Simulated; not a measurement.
**Fe: a single-point run**

Wanted: a converged single-point run for Fe, and a check of what comes out. The structure is shown as the input types it.

Computed with an electronic-structure code (DFT, PBEsol, all-electron PAW with datasets made for the crystal, scalar-relativistic, unless a step's input says otherwise).

19 further runs of the same task are left out: 19 that didn't finish.

### Step 1. The structure to begin with

Symmetry: P-1, No. 2, triclinic system. Conventional cell: a = 2.423 Å, b = 2.656 Å, c = 4.287 Å, α = 89.96°, β = 89.90°, γ = 63.01°. Fe (site symmetry 1) has 12 Fe at 2.42 to 2.70 Å as nearest neighbours.

Structure file:

```xyz
2
Lattice="2.4234 0.0000 0.0000 1.2052 2.3665 0.0000 0.0073 -0.0002 4.2873" Properties=species:S:1:pos:R:3 pbc="T T T"
Fe    3.0255    1.8233    3.2155
Fe    0.6104    0.5430    1.0718
```

### Step 2. Running it

Input file input.yaml:

```yaml
crystal:
  lattice:
    - [2.4233980492, 0.0, 0.0]
    - [1.2052469747, 2.366510198, 0.0]
    - [0.007281812, -0.000161488, 4.2872831601]
  atoms:
    - { symbol: Fe, position: [0.86300463, 0.77051534, 0.7500009], spin: 3.0 }
    - { symbol: Fe, position: [0.13699537, 0.22948466, 0.2499991], spin: 3.0 }
magnetization:
  spin_polarized: true
kpoints:
  mp_grid: { grid: [19, 17, 10] }
scf:
  occupations: { method: fermi_dirac, width: 0.05 }
hamiltonian:
  xc: pbesol
  pseudopotentials: { kind: all_electron, datasets: crystal }
output:
  forces: true
  stress: true
  eigenvalues: true
  efg: { contact_densities: true }
```

Run with:

```console
$ dft run input.yaml --threads 1 --pin off --max-ram 3072MiB --backend cpu --events-out ev --progress --plain --runs-dir out
```

The program printed:

```text
hamiltonian.pseudopotentials.datasets: crystal makes datasets for this crystal and solves the spheres of its atoms anew in each pass: cutoff 340.0 eV, the density's 1360.0 eV; for an error of 0.50 meV an atom under PBE, 1.0 meV for the cell; an energy difference from a run of another recipe may be off by several times the error for the cell, under r2SCAN by more, where some 0.1 meV an atom stays at smaller errors; Fe in spheres of 1.207 Å, 16 of its electrons in bands
Engine: dft
Pseudopotentials: kind: all_electron
Pseudopotential: Fe, paw, valence charge 16, recommended cutoff 340 eV (normal), Koelling and Harmon's equation, gaussian nucleus
Functional definition: PBEsol
  exchange = pbesol_x
  correlation = pbesol_c
Error: memory limit exceeded: the `scf loop` phase needs 6.32 GiB against the run's memory maximum of 3.00 GiB; largest carriers: site augmentations 5.30 GiB, wavefunctions 0.39 GiB, unmodelled-tail allowance 0.28 GiB, ion tables 0.24 GiB, non-local projections 0.04 GiB; this run sums exchange and correlation above basis.xc_grid: 1 (its plan line states the level, which a resume's fixed deck keeps): xc box scratch, where this phase holds it, is freed by typing basis.xc_grid: 1 where that is served, the dense box, on which forces and the stress change with where the atoms sit on the grid; above 1 it holds sets of fields, each of the dense FFT grid's size, one where xc_sum_sets_ram_shed is told, and more where that grid is small for the threads, which a lower --threads can ease, or where more sets divide its points along the first axis more evenly among the threads; basis.xc_grid: 2 can take less where it holds more than four sets; beside a kernel that the sum folds it holds no such fields, which stand under nonlocal-correlation fold; on files that bring a core charge a lower level frees more under converged xc re-evaluation or converged xc re-evaluation excess, where this phase holds it, and far more under ion tables or, behind the SCF, source scf tables, which hold that charge on the exchange–correlation grid, the cube of the level in points for each point of the dense grid (where the key is left out runs that use forces, runs that use the stress, dielectric runs by a finite field, finite-displacement phonons, runs of phonons.displacement_patterns under a GGA or a meta-GGA, phonons by method: dfpt, dielectric runs by the response, runs on support functions, runs on PAW files under a meta-GGA or a hybrid on one, runs at kind: all_electron or under a hybrid on a GGA, runs under a text's formulas of a gradient, and runs on PAW files that evaluate rPW86 or Becke's exchange or LYP's correlation can take a finer level, which can go by the root key accuracy; a number is taken as typed; a frozen pass over a finer state takes that state's level too); a lower level also moves a phonon response's frequencies, a U that a linear-response series measures and a field's Born charges, by the response (dielectric, § Limitations, in the input reference) or by a finite field; with basis.ecutrho_ratio left out a phonons.method: dfpt run under a GGA can take a denser grid at level 1, and more memory; under checkpoint.post_process_only, output.atomic_orbital_hamiltonian's pass stands at its saved state's level: that level is lowered only in the run that saves the state, and a lower --threads takes less chiefly on a dense grid that is small for the threads; non-local projections is the array of inner products of the pseudopotential's projectors with the orbitals, which an SCF loop keeps beside the orbitals for the next solve to start from, for a minimisation of the free energy, a PAW set's density build and a projected closing non-local energy to read, projectors by bands for every k-point of every spin channel, and up to twice that for orbitals of two components: no plan sheds it and a spill directory takes the orbitals, not it: fewer bands or k-points take less; wavefunction blocks cannot be spilled: a run that solves its atoms' spheres anew in each pass reads every wavefunction block at once
with nothing else changed it takes a maximum of at least 6.32 GiB, with nothing to spare, and 6.96 GiB leaves up to a tenth: --max-ram 6.96GiB where that set the maximum, else more of the term that did, and with no share typed, where 6.96 GiB is over 0.88 of the host's memory or its container's limit, a share of 0.88 or more that holds the maximum too (--max-ram-frac F), where one does; The budget is ten elevenths of this run's memory maximum, which was set by `override`, `--max-ram`. Only more of that lifts it, as far as the next of its terms, where there is one: `probe`, the memory found free on the host or within its container's limit (plus what this process already holds); `hard-limit-fraction`, `--max-ram-frac`'s share of the host's memory or its container's limit, at most the whole. Or run on fewer --threads (every phase holds memory for each worker), or reduce the deck (k-points, bands, cutoff, basis.xc_grid; a resume cannot: its deck is fixed); --dry-run prints the memory plan (there is none under scf.eigensolver.kind: dense, nor of a phonons: deck that is refused for the q-mesh of its integrals; under relax.cell it leaves out what runs after the relaxation; the manual's page Python interface lists what else it leaves out, under The engine at run.memory_plan())
```

Run time: 0.69 s. Hardware: 1 thread of Arm Neoverse V1, shared host; peak memory 0.2 GiB.

### Step 3. Diagnosis

The program refused the input before any cycle. Its message: «memory limit exceeded: the `scf loop` phase needs 6.32 GiB against the run's memory maximum of 3.00 GiB; largest carriers: site augmentations 5.30 GiB, wavefunctions 0.39 GiB, unmodelled-tail allowance 0.28 GiB ...»

The memory limit is under what the program plans for this job. It asks for 6.32 GiB, and 3.00 GiB are there.

What to do: give it more memory, or shrink what the message names as the largest carriers.

### Step 4. Summary of results

| quantity | value |
| --- | --- |
| ending | refused |
| cause | not enough memory |

Nothing from this run should be quoted.
